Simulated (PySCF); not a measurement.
**SF6: fields and orbitals**

For SF6, the scripts below analyse its density (charges, bond critical points, surface potential), see where an electron leaves and enters and measure its response to a uniform field.

The runs use PySCF 2.14.0; levels as typed in each script, gas phase, geometry from GFN2-xTB.

## 1. Where the work starts

7 atoms, charge 0, spin multiplicity 1.

Bond lengths: F1–S2 1.590 Å, S2–F3 1.590 Å, S2–F4 1.590 Å, S2–F5 1.590 Å, S2–F6 1.590 Å, S2–F7 1.590 Å. Angles: F1–S2–F3 90.0°, F1–S2–F4 90.0°, F1–S2–F5 90.0°, F1–S2–F6 180.0°, F1–S2–F7 90.0°, F3–S2–F4 90.0°, F3–S2–F5 90.0°, F3–S2–F6 90.0°, F3–S2–F7 180.0°, F4–S2–F5 180.0°, F4–S2–F6 90.0°, F4–S2–F7 90.0°, F5–S2–F6 90.0°, F5–S2–F7 90.0°, F6–S2–F7 90.0°.

Geometry (Å):

```csv
atom,x (Å),y (Å),z (Å)
F1,-1.0660,-0.5662,1.0353
S2,0.0001,0.0000,0.0000
F3,-1.1423,0.1439,-1.0971
F4,0.2968,-1.4791,-0.5031
F5,-0.2970,1.4792,0.5031
F6,1.0662,0.5662,-1.0354
F7,1.1422,-0.1440,1.0972
```

## 2. Density, bond paths and surface potential (B3LYP/def2-svpd)

Contents of input.py:

```python
import numpy as np
from pyscf import gto, scf, dft
from pyscf.scf import atom_ks, atom_hf
from scipy.linalg import block_diag

def solve(mol, dm0=None, hcore=None):
    mf = (dft.UKS if mol.spin else dft.RKS)(mol, xc='b3lyp')
    mf.grids.level = 3
    mf = mf.density_fit(auxbasis='def2-universal-jkfit')
    mf.conv_tol, mf.max_cycle = 1e-8, 80
    if hcore is not None:
        mf.get_hcore = lambda *args: hcore
    mf.kernel(dm0)
    if not mf.converged:
        mf = mf.newton().run(mf.mo_coeff, mf.mo_occ, max_cycle=30)
    assert mf.converged, 'SCF not converged'
    return mf

mol = gto.M(atom='''
F     -1.06605    -0.56618     1.03535
S      0.00009     0.00003    -0.00004
F     -1.14229     0.14389    -1.09707
F      0.29684    -1.47914    -0.50314
F     -0.29701     1.47916     0.50309
F      1.06617     0.56624    -1.03539
F      1.14218    -0.14404     1.09723
''', basis='def2-svpd', charge=0, spin=0, verbose=4)
mf = solve(mol)
mf.analyze()
# spherically averaged free atoms, for the promolecule
atm = atom_ks.get_atm_nrks(mol, xc='b3lyp')
pro = block_diag(*[(atm[a[0]][2] * atm[a[0]][3]) @ atm[a[0]][2].T for a in mol._atom])
np.savez('result.npz', e=mf.e_tot, c=mf.mo_coeff, occ=mf.mo_occ, eps=mf.mo_energy, pro=pro, dip=mf.dip_moment(verbose=0), s2=mf.spin_square()[0])
```

Launch:

```
$ OMP_NUM_THREADS=1 python input.py
```

## 4. Removing and adding an electron (B3LYP/def2-svpd)

Contents of input.py:

```python
import numpy as np
from pyscf import gto, scf, dft
from pyscf.scf import atom_ks, atom_hf
from scipy.linalg import block_diag

def solve(mol, dm0=None, hcore=None):
    mf = (dft.UKS if mol.spin else dft.RKS)(mol, xc='b3lyp')
    mf.grids.level = 3
    mf = mf.density_fit(auxbasis='def2-universal-jkfit')
    mf.conv_tol, mf.max_cycle = 1e-8, 80
    if hcore is not None:
        mf.get_hcore = lambda *args: hcore
    mf.kernel(dm0)
    if not mf.converged:
        mf = mf.newton().run(mf.mo_coeff, mf.mo_occ, max_cycle=30)
    assert mf.converged, 'SCF not converged'
    return mf

mol = gto.M(atom='''
F     -1.06605    -0.56618     1.03535
S      0.00009     0.00003    -0.00004
F     -1.14229     0.14389    -1.09707
F      0.29684    -1.47914    -0.50314
F     -0.29701     1.47916     0.50309
F      1.06617     0.56624    -1.03539
F      1.14218    -0.14404     1.09723
''', basis='def2-svpd', charge=0, spin=0, verbose=4)
mf = solve(mol)
out = dict(e0=mf.e_tot, dm0=mf.make_rdm1(), c=mf.mo_coeff, occ=mf.mo_occ, eps=mf.mo_energy)
for name, dq, spin in [('cation', 1, 1)]:
    ion = mol.copy().set(charge=mol.charge + dq, spin=spin).build()
    mi = solve(ion)
    if spin and dq > 0 and mol.nao < 130:
        c, _, stable, _ = mi.stability(return_status=True)
        if not stable:
            mi = solve(ion, mi.make_rdm1(c, mi.mo_occ))
    print(name, 'vertical energy change / eV', (mi.e_tot - mf.e_tot) * 27.211386)
    out.update({'e_' + name: mi.e_tot, 'dm_' + name: mi.make_rdm1(), 's2_' + name: mi.spin_square()[0], 'eps_' + name: mi.mo_energy, 'occ_' + name: mi.mo_occ})
# spherically averaged free atoms, for the promolecule
atm = atom_ks.get_atm_nrks(mol, xc='b3lyp')
pro = block_diag(*[(atm[a[0]][2] * atm[a[0]][3]) @ atm[a[0]][2].T for a in mol._atom])
np.savez('result.npz', pro=pro, **out)
```

## 5. Response to an electric field (B3LYP/def2-svpd)

Changes to input.py since step 4:

```diff
@@ -27,13 +27,10 @@
 ''', basis='def2-svpd', charge=0, spin=0, verbose=4)
+field = np.array([0.004, 0.0, 0.0])  # atomic units
+mol.set_common_orig(mol.atom_charges() @ mol.atom_coords() / mol.atom_charges().sum())
 mf = solve(mol)
-out = dict(e0=mf.e_tot, dm0=mf.make_rdm1(), c=mf.mo_coeff, occ=mf.mo_occ, eps=mf.mo_energy)
-for name, dq, spin in [('cation', 1, 1)]:
-    ion = mol.copy().set(charge=mol.charge + dq, spin=spin).build()
-    mi = solve(ion)
-    if spin and dq > 0 and mol.nao < 130:
-        c, _, stable, _ = mi.stability(return_status=True)
-        if not stable:
-            mi = solve(ion, mi.make_rdm1(c, mi.mo_occ))
-    print(name, 'vertical energy change / eV', (mi.e_tot - mf.e_tot) * 27.211386)
-    out.update({'e_' + name: mi.e_tot, 'dm_' + name: mi.make_rdm1(), 's2_' + name: mi.spin_square()[0], 'eps_' + name: mi.mo_energy, 'occ_' + name: mi.mo_occ})
+out = dict(dm0=mf.make_rdm1(), d0=mf.dip_moment(unit='AU'), e0=mf.e_tot)
+for name, sign in (('p', 1), ('m', -1)):
+    h = mf.get_hcore() + sign * np.einsum('x,xij->ij', field, mol.intor('int1e_r'))
+    mi = solve(mol, mf.make_rdm1(), h)
+    out.update({'dm' + name: mi.make_rdm1(), 'd' + name: mi.dip_moment(unit='AU'), 'e' + name: mi.e_tot})
 # spherically averaged free atoms, for the promolecule
```

(Steps that only read results are left out.)

**Question.** What will these runs give? Wanted: dipole moment; HOMO, LUMO; polarisability along the field.

**Answer**, as computed:

```
                                        quantity             value
                 dipole moment (B3LYP/def2-svpd)            0.00 D
                    HOMO, LUMO (B3LYP/def2-svpd)  -12.33, -2.87 eV
polarisability along the field (B3LYP/def2-svpd)        31.3 bohr³
```

At B3LYP/def2-svpd: The highest Hirshfeld charge is on S2 (+0.68 e), the lowest on F1, F3, F4, F5, F6 and F7 (−0.11 e). The geometry was not optimised at these levels.

**Sources of the measured values.**

The fluorine K-edge absorption of SF₆ gas was measured by photoion yield, with the photon energy calibrated against the Kγ line of helium-like oxygen. The first resonance, a₁g, lies at 688.448 ± 0.06 eV [1]. Earlier measurements tabulated with it fall within about 0.6 eV on either side [1]. Further peaks follow at 692.082, 694.217 and 696.296 eV, each ± 0.06 eV [1], and a t₂g resonance at 699.446 eV [3]. The middle three are blends, so each maximum is better compared with a simulated band than with a single transition. The accompanying TDDFT spectrum was shifted to match the first resonance [3], and therefore does not test its absolute energy.

For F 1s ionisation, an earlier XPS value of 694.6 eV is quoted beside an edge energy about 2.4 eV higher from the calibrated work [1]. The XPS value is the closer to the usual figure of about 695 eV. If it holds, the 696.296 eV peak lies above the threshold.

Hard X-ray photoelectron spectra of the gas show states with two 1s holes and one electron promoted to an empty valence orbital. Relative to the neutral ground state, the fluorine peaks lie near 1478.5 and 1485.0 eV, and the sulphur peak near 5168.5 eV with a shoulder near 5171.0 eV, all ± 0.7 eV [4]. Relativity raises the sulphur energies appreciably, so a calculation must include it.

Potassium-ion energy loss in K + SF₆ collisions gives vertical electron affinities of −2.77 ± 0.14 and −6.33 ± 0.10 eV from fitted peaks [2]. The second is related to a dissociative attachment resonance near 5.4 eV that yields F⁻, a mismatch of 0.9 eV being considered acceptable [2].

A weak feature at lower energy loss gives 0.95 ± 0.11 eV, attributed to intact SF₆⁻ and found to agree with earlier adiabatic affinities [2]. Its reading as a vertical affinity is doubtful, because the S–F bonds lengthen markedly on attachment. An earlier adiabatic value of 0.32 ± 0.15 eV at 0 K, also quoted there [2], is far below the usual value of about 1.0 eV.

Sources

[1] "A new benchmark of soft X-ray transition energies of Ne, CO2, and SF6: paving a pathway towards ppm accuracy" (2022, doi:10.1140/epjd/s10053-022-00355-0)
[2] "SF6 Negative Ion Formation in Charge Transfer Experiments" (2024, doi:10.3390/molecules29174118)
[3] "A new benchmark of soft X-ray transition energies of Ne, CO$_2$, and SF$_6$: paving a pathway towards ppm accuracy" (2022, arXiv:2203.03725)
[4] "Cationic double K-hole pre-edge states of CS2 and SF6" (2017, doi:10.1038/s41598-017-13607-6)

Run times: 3 timed runs behind this (inputs of 7 atoms) took 14 to 69 s of wall time each, on one thread of Intel Xeon Platinum 8259CL (Skylake/Cascade Lake). The hosts were shared with other jobs.
